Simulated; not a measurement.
# Zr2Br3Cl: a trial structure relaxed, part 2 of 3

The task: take a trial cell of Zr2Br3Cl to zero force and stress.

DFT PBE, scalar-relativistic, plane waves, PAW. Earlier steps stand in the parts before.

## 3. Rough relaxation on the coarse mesh

Contents of input.yaml:

```yaml
crystal:
  lattice:
    - [3.15881894, 1.82374496, 5.23735241]
    - [-3.15881894, 1.82374496, 5.23735241]
    - [0.0, -3.64748993, 5.23735241]
  atoms:
    - { symbol: Zr, position: [0.87742203, 0.87742203, 0.87742203] }
    - { symbol: Zr, position: [0.12257797, 0.12257797, 0.12257797] }
    - { symbol: Br, position: [0.0, 0.5, 0.5] }
    - { symbol: Br, position: [0.5, 0.0, 0.5] }
    - { symbol: Br, position: [0.5, 0.5, 0.0] }
    - { symbol: Cl, position: [0.5, 0.5, 0.5] }
basis:
  ecutwfc: 420
kpoints:
  mp_grid: { grid: [3, 3, 3] }
hamiltonian:
  xc: pbe
scf:
  occupations: { method: gaussian, width: 0.1 }
  lower_state_search: "off"
output:
  forces: true
  stress: true
  eigenvalues: true
relax:
  adjacent_minimum: "off"
  f_tol: 0.04
  max_steps: 70
  cell: { stress_tol: 0.4 }
```

Started as:

```sh
$ dft run input.yaml --threads 1 --pin off --max-ram 2560MiB --backend cpu --events-out ev --progress --plain --runs-dir out
```

Standard output:

```text
Warning: RAYON_NUM_THREADS=1 ignored (pool sized by the plan → 1); use --threads N
Engine: dft, x86_64-unknown-linux-gnu
Pseudopotentials: kind: paw
Pseudopotential: Zr, paw, valence charge 12, recommended cutoff 420 eV (normal), Zr.paw
Pseudopotential: Br, paw, valence charge 7, recommended cutoff 420 eV (normal), Br.paw
Pseudopotential: Cl, paw, valence charge 7, recommended cutoff 420 eV (normal), Cl.paw
Functional definition: PBE
  parameter kappa = 0.804
  parameter beta = 0.06672455060314922
  exchange = pbe_x(kappa = kappa, mu = beta*pi^2/3)
  correlation = pbe_c(beta = beta)
Crystal: 6 atoms, lattice volume = 181.031 Å³
Basis set: ecut = 420 eV, 3533 PW (Γ), exchange–correlation on 90×90×90 points (8 copies of the dense FFT grid, shifted against one another)
Bands: 32, of which v1, the nominal top of the filled ones, is band 26 counted from 1 (25 counted from 0)
Symmetry: 12 space group operations
Space group: R-3m (ITA 166), of the structure as read, at distance tolerance 5.7e-5 Å
k-points: 6 of 27
Non-local potential: Zr, projectors of the file, l = 0: 3, l = 1: 2, l = 2: 2, l = 3: 2
Non-local potential: Br, projectors of the file, l = 0: 2, l = 1: 2, l = 2: 2
Non-local potential: Cl, projectors of the file, l = 0: 2, l = 1: 2, l = 2: 2
PAW form: soft (Blöchl's): semilocal exchange-correlation on the pseudo side does not see the compensation charge
PAW one-centre angular grid: Zr, 590 points (default); XC on 64 Gauss nodes
PAW one-centre angular grid: Br, 110 points (default); XC on 64 Gauss nodes
PAW one-centre angular grid: Cl, 110 points (default); XC on 64 Gauss nodes
Initial density: superposition of atomic densities (neutral atoms: chi_scale 0, normalization atom), corrected by the library's trained network
Initial wavefunctions: pseudopotential atomic-orbital guess
Functional: x = pbe(κ = 0.804, μ = 0.2195149727645171), c = pbe(β = 0.06672455060314922)
SCF iter   1: F=—  HF=-17792.318858 eV  |F-HF|=—  |Δ(HF+E_count)|=         —  Δρ=4.52e-3  dr2=7.87e-2  ethr=1.77e-3  ⟨swp⟩=5.0  Hψ=763  notcnv=0
preconditioner: auto → Kerker (q_TF=auto, 2.216 Å⁻¹)  [metal: Δε(μ)=0.008 eV  Ē_g=5.586 eV  σ=0.100 eV  W_gap=0.04  n_scr=26 (ndim 8)  ℏωp=16.6 eV  f_vac=0.000  D(μ)=18.83/eV (n_scr^D=258)]
SCF iter   2: F=—  HF=-17792.314688 eV  |F-HF|=—  |Δ(HF+E_count)|=   4.17e-3  Δρ=2.43e-3  dr2=2.07e-2  ethr=1.51e-4  ⟨swp⟩=1.3  Hψ=242  notcnv=0
SCF iter   3: F=—  HF=-17792.313069 eV  |F-HF|=—  |Δ(HF+E_count)|=   1.62e-3  Δρ=7.75e-4  dr2=2.41e-3  ethr=3.99e-5  ⟨swp⟩=2.3  Hψ=254  notcnv=0
SCF iter   4: F=—  HF=-17792.312975 eV  |F-HF|=—  |Δ(HF+E_count)|=   9.37e-5  Δρ=2.19e-4  dr2=1.59e-4  ethr=4.63e-6  ⟨swp⟩=1.2  Hψ=214  notcnv=0
SCF iter   5: F=—  HF=-17792.312985 eV  |F-HF|=—  |Δ(HF+E_count)|=   9.35e-6  Δρ=6.41e-5  dr2=1.50e-5  ethr=3.07e-7  ⟨swp⟩=2.7  Hψ=354  notcnv=0
SCF iter   6: F=—  HF=-17792.313091 eV  |F-HF|=—  |Δ(HF+E_count)|=   1.06e-4  Δρ=1.29e-5  dr2=4.86e-7  ethr=2.89e-8  ⟨swp⟩=1.8  Hψ=291  notcnv=0
SCF iter   7: F=-17792.313091 eV  HF=-17792.313091 eV  |F-HF|=4.55e-9  |Δ(HF+E_count)|=   1.73e-7  Δρ=4.36e-6  dr2=4.90e-8  ethr=1.92e-10  ⟨swp⟩=6.8  Hψ=865  notcnv=0
SCF 1 converged in 7 iterations: F = -17792.313091 eV  dr2 = 4.90e-8
relax step   1: F+E_penalty+E_count = -17792.31309103 eV  Δ(F+E_penalty+E_count) = +0.000e0 eV  max|allowed force component| = 2.095e-1 eV/Å  Δτ_max = 0.0000 Å  P = -6.224 GPa  Ω = 181.031 Å³  (7 SCF iters, dr2 threshold 1.00e-7 eV, accepted)
Crystal: 6 atoms, lattice volume = 157.419 Å³
Basis set: ecut = 420 eV, 3083 PW (Γ), exchange–correlation on 90×90×90 points (8 copies of the dense FFT grid, shifted against one another)
Initial density: handed on by an earlier stage of this run
Initial wavefunctions: those handed on with the density
SCF iter   1: F=—  HF=-17793.857173 eV  |F-HF|=—  |Δ(HF+E_count)|=         —  Δρ=3.46e-2  dr2=7.60e0  ethr=3.10e-3  ⟨swp⟩=7.3  Hψ=862  notcnv=0
preconditioner: auto → Kerker (q_TF=auto, 2.268 Å⁻¹)  [metal: Δε(μ)=0.031 eV  Ē_g=5.831 eV  σ=0.100 eV  W_gap=0.17  n_scr=26 (ndim 8)  ℏωp=17.8 eV  f_vac=0.000  D(μ)=12.01/eV (n_scr^D=136)]
SCF iter   2: F=—  HF=-17793.209170 eV  |F-HF|=—  |Δ(HF+E_count)|=   6.48e-1  Δρ=1.62e-2  dr2=1.81e0  ethr=3.10e-3  ⟨swp⟩=1.3  Hψ=242  notcnv=0
SCF iter   3: F=—  HF=-17793.147730 eV  |F-HF|=—  |Δ(HF+E_count)|=   6.14e-2  Δρ=1.69e-2  dr2=1.01e0  ethr=3.10e-3  ⟨swp⟩=1.8  Hψ=225  notcnv=0  defer=2
SCF iter   4: F=—  HF=-17793.087728 eV  |F-HF|=—  |Δ(HF+E_count)|=   6.00e-2  Δρ=9.92e-3  dr2=4.23e-1  ethr=1.93e-3  ⟨swp⟩=1.2  Hψ=242  notcnv=0
SCF iter   5: F=—  HF=-17793.074562 eV  |F-HF|=—  |Δ(HF+E_count)|=   1.32e-2  Δρ=7.18e-3  dr2=2.31e-1  ethr=8.14e-4  ⟨swp⟩=1.0  Hψ=192  notcnv=0
SCF iter   6: F=—  HF=-17793.061176 eV  |F-HF|=—  |Δ(HF+E_count)|=   1.34e-2  Δρ=2.38e-3  dr2=2.49e-2  ethr=4.43e-4  ⟨swp⟩=1.0  Hψ=192  notcnv=0
SCF iter   7: F=—  HF=-17793.059710 eV  |F-HF|=—  |Δ(HF+E_count)|=   1.47e-3  Δρ=2.95e-4  dr2=3.68e-4  ethr=4.78e-5  ⟨swp⟩=1.0  Hψ=192  notcnv=0
SCF iter   8: F=—  HF=-17793.059826 eV  |F-HF|=—  |Δ(HF+E_count)|=   1.16e-4  Δρ=6.04e-5  dr2=1.32e-5  ethr=7.07e-7  ⟨swp⟩=2.3  Hψ=266  notcnv=0
SCF iter   9: F=—  HF=-17793.059825 eV  |F-HF|=—  |Δ(HF+E_count)|=   8.55e-7  Δρ=1.51e-5  dr2=6.87e-7  ethr=2.54e-8  ⟨swp⟩=2.0  Hψ=254  notcnv=0
SCF iter  10: F=-17793.059825 eV  HF=-17793.059825 eV  |F-HF|=3.28e-8  |Δ(HF+E_count)|=   9.69e-8  Δρ=4.41e-6  dr2=4.74e-8  ethr=1.15e-9  ⟨swp⟩=5.5  Hψ=747  notcnv=0
the search or the solves at the SCF's close seem to have found levels that the self-consistency loop had missed (the run counts 1). By its estimate they hold under 1e-12 electrons; where the run keeps them, the occupations were computed again with them
SCF 2 converged in 10 iterations: F = -17793.059825 eV  dr2 = 4.74e-8
relax step   2: F+E_penalty+E_count = -17793.05982453 eV  Δ(F+E_penalty+E_count) = -7.467e-1 eV  max|allowed force component| = 3.553e-1 eV/Å  Δτ_max = 0.0442 Å  P = -2.929 GPa  Ω = 157.419 Å³  energy of the carried Pulay correction = +1.473e-3 eV  (10 SCF iters, dr2 threshold 6.00e-7 eV, accepted)
Crystal: 6 atoms, lattice volume = 140.868 Å³
Basis set: ecut = 420 eV, 2753 PW (Γ), exchange–correlation on 90×90×90 points (8 copies of the dense FFT grid, shifted against one another)
SCF iter   1: F=—  HF=-17794.209878 eV  |F-HF|=—  |Δ(HF+E_count)|=         —  Δρ=3.28e-2  dr2=4.64e0  ethr=3.10e-3  ⟨swp⟩=8.2  Hψ=858  notcnv=0
preconditioner: auto → Resta (q_TF=auto, 2.311 Å⁻¹)  ε∞=9.1  [insulator: Δε(μ)=0.141 eV  Ē_g=6.586 eV  σ=0.100 eV  W_gap=0.62  n_scr=26 (ndim 8)  ℏωp=18.8 eV  f_vac=0.000  D(μ)=4.61/eV (n_scr^D=26)  ε∞_Penn≈9.1]
SCF iter   2: F=—  HF=-17793.523112 eV  |F-HF|=—  |Δ(HF+E_count)|=   6.87e-1  Δρ=1.34e-2  dr2=7.10e-1  ethr=3.10e-3  ⟨swp⟩=2.0  Hψ=278  notcnv=0  defer=4
preconditioner: auto → Kerker (q_TF=auto, 2.311 Å⁻¹)  [metal: Δε(μ)=0.062 eV  Ē_g=6.846 eV  σ=0.100 eV  W_gap=0.34  n_scr=26 (ndim 8)  ℏωp=18.8 eV  f_vac=0.000  D(μ)=8.55/eV (n_scr^D=76)]
SCF iter   3: F=—  HF=-17793.401603 eV  |F-HF|=—  |Δ(HF+E_count)|=   1.22e-1  Δρ=8.70e-3  dr2=2.56e-1  ethr=1.37e-3  ⟨swp⟩=2.0  Hψ=263  notcnv=0  defer=4
SCF iter   4: F=—  HF=-17793.434275 eV  |F-HF|=—  |Δ(HF+E_count)|=   3.27e-2  Δρ=1.29e-2  dr2=6.52e-1  ethr=4.91e-4  ⟨swp⟩=1.7  Hψ=248  notcnv=0  recentre
SCF iter   5: F=—  HF=-17793.380524 eV  |F-HF|=—  |Δ(HF+E_count)|=   5.38e-2  Δρ=1.10e-3  dr2=4.92e-3  ethr=4.91e-4  ⟨swp⟩=1.2  Hψ=192  notcnv=0
SCF iter   6: F=—  HF=-17793.380708 eV  |F-HF|=—  |Δ(HF+E_count)|=   1.85e-4  Δρ=1.68e-3  dr2=1.10e-2  ethr=9.47e-6  ⟨swp⟩=2.0  Hψ=276  notcnv=0
SCF iter   7: F=—  HF=-17793.379984 eV  |F-HF|=—  |Δ(HF+E_count)|=   7.24e-4  Δρ=3.88e-4  dr2=5.59e-4  ethr=9.47e-6  ⟨swp⟩=1.3  Hψ=193  notcnv=0
SCF iter   8: F=—  HF=-17793.380055 eV  |F-HF|=—  |Δ(HF+E_count)|=   7.04e-5  Δρ=1.61e-4  dr2=1.13e-4  ethr=1.08e-6  ⟨swp⟩=1.5  Hψ=195  notcnv=0
SCF iter   9: F=—  HF=-17793.380046 eV  |F-HF|=—  |Δ(HF+E_count)|=   8.22e-6  Δρ=2.75e-5  dr2=2.87e-6  ethr=2.17e-7  ⟨swp⟩=2.0  Hψ=202  notcnv=0
SCF iter  10: F=-17793.380046 eV  HF=-17793.380046 eV  |F-HF|=1.03e-7  |Δ(HF+E_count)|=   2.51e-7  Δρ=5.15e-6  dr2=1.23e-7  ethr=1.15e-9  ⟨swp⟩=7.0  Hψ=841  notcnv=0
SCF 3 converged in 10 iterations: F = -17793.380046 eV  dr2 = 1.23e-7
relax step   3: F+E_penalty+E_count = -17793.38004596 eV  Δ(F+E_penalty+E_count) = -3.202e-1 eV  max|allowed force component| = 7.892e-1 eV/Å  Δτ_max = 0.1950 Å  P = +2.869 GPa  Ω = 140.868 Å³  energy of the carried Pulay correction = +2.635e-3 eV  (10 SCF iters, dr2 threshold 6.00e-7 eV, accepted)
[... from here on, the SCF cycles and remarks between the steps are left out ...]
relax step   4: F+E_penalty+E_count = -17793.75031558 eV  Δ(F+E_penalty+E_count) = -3.703e-1 eV  max|allowed force component| = 8.070e-1 eV/Å  Δτ_max = 0.1961 Å  P = +4.772 GPa  Ω = 142.435 Å³  energy of the carried Pulay correction = +2.520e-3 eV  (7 SCF iters, dr2 threshold 6.00e-7 eV, accepted)
relax step   5: F+E_penalty+E_count = -17794.23813850 eV  Δ(F+E_penalty+E_count) = -4.878e-1 eV  max|allowed force component| = 3.162e-1 eV/Å  Δτ_max = 0.1958 Å  P = +6.536 GPa  Ω = 146.594 Å³  energy of the carried Pulay correction = +2.220e-3 eV  (7 SCF iters, dr2 threshold 6.00e-7 eV, accepted)
relax step   6: F+E_penalty+E_count = -17794.74600266 eV  Δ(F+E_penalty+E_count) = -5.079e-1 eV  max|allowed force component| = 1.002e0 eV/Å  Δτ_max = 0.1199 Å  P = +3.833 GPa  Ω = 161.177 Å³  energy of the carried Pulay correction = +1.225e-3 eV  (7 SCF iters, dr2 threshold 6.00e-7 eV, accepted)
relax step   7: F+E_penalty+E_count = -17794.83490941 eV  Δ(F+E_penalty+E_count) = -8.891e-2 eV  max|allowed force component| = 1.973e0 eV/Å  Δτ_max = 0.0651 Å  P = -0.962 GPa  Ω = 173.344 Å³  energy of the carried Pulay correction = +4.580e-4 eV  (8 SCF iters, dr2 threshold 6.00e-7 eV, accepted)
relax step   8: F+E_penalty+E_count = -17795.22095062 eV  Δ(F+E_penalty+E_count) = -3.860e-1 eV  max|allowed force component| = 1.356e-1 eV/Å  Δτ_max = 0.1365 Å  P = +1.208 GPa  Ω = 176.502 Å³  energy of the carried Pulay correction = +2.674e-4 eV  (7 SCF iters, dr2 threshold 6.00e-7 eV, accepted)
relax step   9: F+E_penalty+E_count = -17795.29465425 eV  Δ(F+E_penalty+E_count) = -7.370e-2 eV  max|allowed force component| = 7.146e-1 eV/Å  Δτ_max = 0.0694 Å  P = +1.120 GPa  Ω = 185.060 Å³  energy of the carried Pulay correction = -2.324e-4 eV  (6 SCF iters, dr2 threshold 6.00e-7 eV, accepted)
relax step  10: F+E_penalty+E_count = -17795.33075074 eV  Δ(F+E_penalty+E_count) = -3.610e-2 eV  max|allowed force component| = 2.843e-2 eV/Å  Δτ_max = 0.0166 Å  P = +0.115 GPa  Ω = 192.442 Å³  energy of the carried Pulay correction = -6.451e-4 eV  (8 SCF iters, dr2 threshold 6.00e-7 eV, accepted)
Basis set: ecut = 420 eV, 3729 PW (Γ), exchange–correlation on 100×100×100 points (8 copies of the dense FFT grid, shifted against one another)
Initial wavefunctions: pseudopotential atomic-orbital guess (no wavefunctions were taken with the density)
iter 1 solved again at ethr=3.48e-7 eV; its pass at ethr=3.10e-3 eV (dr2=1.81e-4 eV) is discarded
SCF iter   1: F=—  HF=-17795.355457 eV  |F-HF|=—  |Δ(HF+E_count)|=         —  Δρ=4.67e-4  dr2=1.04e-4  ethr=3.48e-7  ⟨swp⟩=3.2  Hψ=1432  notcnv=0
preconditioner: auto → LDOS  [insulator: Δε(μ)=0.436 eV  Ē_g=6.775 eV  σ=0.100 eV  W_gap=0.50  n_scr=34 (ndim 8)  ℏωp=16.1 eV  f_vac=0.092  D(μ)=4.58/eV (n_scr^D=28)  ε∞_Penn≈6.6  β→1.0]
SCF iter   2: F=—  HF=-17795.355829 eV  |F-HF|=—  |Δ(HF+E_count)|=   3.72e-4  Δρ=1.14e-4  dr2=3.33e-5  ethr=1.99e-7  ⟨swp⟩=2.0  Hψ=347  notcnv=0
SCF iter   3: F=—  HF=-17795.355828 eV  |F-HF|=—  |Δ(HF+E_count)|=   1.66e-6  Δρ=3.44e-5  dr2=2.34e-6  ethr=6.40e-8  ⟨swp⟩=2.0  Hψ=335  notcnv=0
SCF iter   4: F=—  HF=-17795.355857 eV  |F-HF|=—  |Δ(HF+E_count)|=   2.92e-5  Δρ=9.71e-6  dr2=1.52e-7  ethr=4.50e-9  ⟨swp⟩=2.0  Hψ=318  notcnv=0
SCF iter   5: F=—  HF=-17795.355857 eV  |F-HF|=—  |Δ(HF+E_count)|=   2.52e-8  Δρ=3.24e-6  dr2=1.44e-8  ethr=2.91e-10  ⟨swp⟩=2.0  Hψ=313  notcnv=0
SCF iter   6: F=-17795.355857 eV  HF=-17795.355857 eV  |F-HF|=1.10e-9  |Δ(HF+E_count)|=   6.85e-9  Δρ=8.86e-7  dr2=5.59e-10  ethr=7.38e-12  ⟨swp⟩=5.0  Hψ=699  notcnv=0
SCF 11 converged in 6 iterations: F = -17795.355857 eV  dr2 = 5.59e-10
relax step  11: F+E_penalty+E_count = -17795.35585691 eV  Δ(F+E_penalty+E_count) = -2.511e-2 eV  max|allowed force component| = 9.669e-3 eV/Å  Δτ_max = 0.0000 Å  P = +0.292 GPa  Ω = 192.442 Å³  stress off target by 3.86e-1 GPa  SCF on the basis re-selected at this cell (its energy is not comparable with the rows above)  (6 SCF iters)
basis re-selected at this cell: Δ(F+E_penalty+E_count) = -2.511e-2 eV, ΔP = +0.177 GPa vs the last step (what re-selecting the basis moved, of the pressure what is left beyond the Pulay correction that the steps carried, after the strain that the cell walked since its last selection, with what the two solves' SCF thresholds leave and, on support functions, any second-order correction that the steps lacked; it is no measure of the basis error at this ecutwfc). The dense FFT grid was sized anew with the basis: this SCF ran on 50×50×50 points, the steps before it on 45×45×45, so part of this shift can come from that change (see relax.cell in the input reference). This SCF's stress stands 3.86e-1 GPa from its target on what of the cell is left free (relax.cell.stress_tol is 4.00e-1 GPa) and its largest allowed force component is 9.67e-3 eV/Å (relax.f_tol is 4.00e-2 eV/Å): within both
SCF converged after 6 iterations
Free energy (F): -17795.355857 eV
Harris-Foulkes:  -17795.355857 eV  (|F-HF|=1.10e-9)
Internal energy: -17795.332967 eV  (E = F + TS)
E sigma→0 (E₀):  -17795.344412 eV
Entropy (-TS):   -0.022890 eV (-3.815 meV/atom)
Fermi energy:    5.572408 eV
--- Per-component energies (eV) ---
  E_band       = -439.078968
  E_kinetic    = 1224.173483
  E_local      = -3306.472972  (includes V_loc(G=0)·N_el)
  E_nonlocal   = 406.444259
  E_hartree    = 1119.648129
  E_xc         = -1218.564791
  E_vxc        = -807.712329  (∫ρ·V_xc dr)
  E_paw        = -13309.570970  (= ΣΔE_a)
  E_vpaw       = -194.808060  (= ΣTr[D̂ρ^β])
  E_aug_tail   = 0.000143  (compensation charges beyond the density's cutoff)
  E_ewald      = -2710.990249
  E_smearing   = -0.022890  (= −TS)
  E_closure    = -0.000000  (closes the sum)
  Σ components = -17795.355857   (vs F -17795.355857, Δ=0.00e0)
--- Forces (eV/Å), atoms counted from 1 ---
  atom   1  Zr     0.00000000    -0.00000000     0.00966928
  atom   2  Zr    -0.00000000     0.00000000    -0.00966928
  atom   3  Br     0.00000000     0.00000000     0.00000000
  atom   4  Br     0.00000000    -0.00000000     0.00000000
  atom   5  Br     0.00000000     0.00000000     0.00000000
  atom   6  Cl    -0.00000000     0.00000000     0.00000000
  max |Σ_I F_I| component: 2.31e-18 eV/Å
--- Stress (GPa, compression-positive) ---
        0.244794      -0.000000       0.000000
       -0.000000       0.244794      -0.000000
       -0.000000      -0.000000       0.385843
  P = ⅓ Tr σ = 0.2918 GPa (2.918 kbar)
--- Band table (eV; the first three rows and the last of 6) ---
  k-point 0: bands = ["-44.1309", "-43.8244", "-22.4993", "-22.3511", "-22.3511", "-22.0984", "-22.0984", "-20.7346", "-11.0078", "-9.1919", "-9.1919", "-8.3293", "-0.8691", "-0.2834", "-0.2834", "0.4827", "2.2674", "2.2674", "3.6323", "3.6323", "4.0500", "4.3036", "4.8129", "5.5725", "5.5725", "6.0084", "6.0560", "6.0560", "6.5392", "6.5392", "7.6535", "7.6535"]
  k-point 1: bands = ["-44.1309", "-43.8244", "-22.4987", "-22.3534", "-22.3517", "-22.0987", "-22.0986", "-20.7349", "-10.6827", "-9.6835", "-9.1974", "-8.3314", "-0.5726", "0.4556", "0.5341", "0.9328", "2.0285", "2.3358", "2.4906", "3.1571", "3.6675", "3.6873", "4.0279", "5.0918", "5.2715", "5.4893", "6.1282", "6.2575", "6.6856", "6.8886", "7.2326", "7.4512"]
  k-point 2: bands = ["-44.1309", "-43.8244", "-22.4985", "-22.3533", "-22.3520", "-22.0989", "-22.0983", "-20.7353", "-10.6793", "-9.6859", "-9.1977", "-8.3361", "-0.5677", "0.4581", "0.5506", "1.0064", "1.9313", "2.4777", "2.6025", "3.2124", "3.3019", "3.5803", "4.0093", "5.0973", "5.3053", "5.4929", "6.1007", "6.1954", "6.9092", "6.9110", "7.2554", "7.4811"]
  k-point 5: bands = ["-44.1309", "-43.8244", "-22.4982", "-22.3535", "-22.3520", "-22.0987", "-22.0983", "-20.7357", "-10.6751", "-9.6889", "-9.1978", "-8.3420", "-0.5578", "0.4583", "0.5618", "1.1415", "1.9523", "2.4524", "2.6136", "3.0941", "3.3380", "3.3701", "3.9780", "5.0172", "5.4114", "5.4530", "6.0314", "6.2767", "6.8949", "6.9097", "7.3928", "7.5366"]
--- Relaxed structure (10 steps of the walk, 10 accepted, 1 SCFs on fresh bases) ---
  F+E_penalty+E_count = -17795.35585691 eV   max|allowed force component| = 9.669e-3 eV/Å   (the final SCF, on the basis selected at the relaxed cell)
  cell:  # Å, volume = 192.4416 Å³
    - [2.948596564139268, 1.7023730180040502, 6.389659764878814]
    - [-2.948596564139268, 1.7023730180040502, 6.389659764878814]
    - [-4.9465411043739345e-33, -3.404746042108186, 6.389659763253591]
  atoms:
    - { symbol: Zr, position: [0.9352330687086784, 0.9352330687086784, 0.9352330687086784] }
    - { symbol: Zr, position: [0.06476693129132151, 0.06476693129132151, 0.06476693129132154] }
    - { symbol: Br, position: [-5.551115123125783e-17, 0.49999999999999994, 0.5] }
    - { symbol: Br, position: [0.49999999999999994, -5.551115123125783e-17, 0.5] }
    - { symbol: Br, position: [0.5, 0.5, 0.0] }
    - { symbol: Cl, position: [0.49999999999999994, 0.49999999999999994, 0.5] }
```

Wall time 17 s (1 thread of Intel Xeon 6975P-C (Granite Rapids), shared host); peak memory 0.51 GiB.

Step by step:

| step | energy from step 1 (eV/cell) | largest force component (eV/Å) | pressure (GPa) | volume (Å³) |
| --- | --- | --- | --- | --- |
| 1 | 0.0000 | 0.2095 | -6.22 | 181.03 |
| 2 | -0.7467 | 0.3553 | -2.93 | 157.42 |
| 3 | -1.0670 | 0.7892 | 2.87 | 140.87 |
| 4 | -1.4372 | 0.8070 | 4.77 | 142.44 |
| 5 | -1.9250 | 0.3162 | 6.54 | 146.59 |
| 6 | -2.4329 | 1.0025 | 3.83 | 161.18 |
| 7 | -2.5218 | 1.9734 | -0.96 | 173.34 |
| 8 | -2.9079 | 0.1356 | 1.21 | 176.50 |
| 9 | -2.9816 | 0.7146 | 1.12 | 185.06 |
| 10 | -3.0177 | 0.0284 | 0.12 | 192.44 |
| 11 | -3.0428 | 0.0097 | 0.29 | 192.44 |

Step 1 is the start. Step 11 repeats the geometry before it on a plane-wave basis chosen anew for that cell, so its energy need not be comparable with the rows above.

Lengths and angles in the start's conventional setting:

|  | before | after | change |
| --- | --- | --- | --- |
| a (Å) | 6.318 | 5.897 | -6.7 % |
| b (Å) | 6.318 | 5.897 | -6.7 % |
| c (Å) | 15.712 | 19.169 | +22.0 % |
| volume (Å³/atom) | 30.17 | 32.07 | +6.3 % |
| shortest distance (Å) | 3.159 | 2.483 | -21.4 % |
| space group (0.01 Å) | R-3m | R-3m | same |

Forces and stress were held to the start's 12 operations: a distortion of lower symmetry was not tested.

## 4. Another rough relaxation

The end of the coarse run is made exact in the group found at a tolerance of 0.06 Å and reduced to its primitive cell.

Contents of input.yaml:

```yaml
crystal:
  lattice:
    - [2.9485965641, 1.70237302, 6.3896597643]
    - [-2.9485965641, 1.70237302, 6.3896597643]
    - [0.0, -3.4047460401, 6.3896597643]
  atoms:
    - { symbol: Zr, position: [0.9352330687, 0.9352330687, 0.9352330687] }
    - { symbol: Zr, position: [0.0647669313, 0.0647669313, 0.0647669313] }
    - { symbol: Br, position: [0.0, 0.5, 0.5] }
    - { symbol: Br, position: [0.5, 0.0, 0.5] }
    - { symbol: Br, position: [0.5, 0.5, 0.0] }
    - { symbol: Cl, position: [0.5, 0.5, 0.5] }
basis:
  ecutwfc: 420
kpoints:
  mp_grid: { grid: [6, 6, 6] }
hamiltonian:
  xc: pbe
scf:
  occupations: { method: gaussian, width: 0.1 }
  lower_state_search: "off"
output:
  forces: true
  stress: true
  eigenvalues: true
relax:
  adjacent_minimum: "off"
  f_tol: 0.04
  max_steps: 70
  cell: { stress_tol: 0.4 }
```

Started as:

```sh
$ dft run input.yaml --threads 1 --pin off --max-ram 2560MiB --backend cpu --events-out ev --progress --plain --runs-dir out
```

Standard output, cut to the lines that bear on the results:

```text
[...]
relax step   4: F+E_penalty+E_count = -17795.30298775 eV  Δ(F+E_penalty+E_count) = -2.974e-4 eV  max|allowed force component| = 2.314e-2 eV/Å  Δτ_max = 0.0000 Å  P = -0.005 GPa  Ω = 197.179 Å³  stress off target by 3.60e-2 GPa  SCF on the basis re-selected at this cell (its energy is not [...]
SCF converged after 3 iterations
Free energy (F): -17795.302988 eV
[...]
E sigma→0 (E₀):  -17795.287432 eV
[...]
    - [2.5010104403407123e-33, -3.415769497315063, 6.504776174530398]
  atoms:
    - { symbol: Zr, position: [0.9362062497434438, 0.9362062497434438, 0.9362062497434438] }
    - { symbol: Zr, position: [0.06379375025655624, 0.06379375025655624, 0.06379375025655626] }
    - { symbol: Br, position: [5.551115123125783e-17, 0.5, 0.5] }
    - { symbol: Br, position: [0.5, 5.551115123125783e-17, 0.5] }
    - { symbol: Br, position: [0.5, 0.5, 0.0] }
    - { symbol: Cl, position: [0.49999999999999994, 0.49999999999999994, 0.4999999999999999] }
```

Run time: 24 s. Hardware: 1 thread of Intel Xeon 6975P-C (Granite Rapids), shared host; peak memory 0.58 GiB.

[end of part 2 of 3]
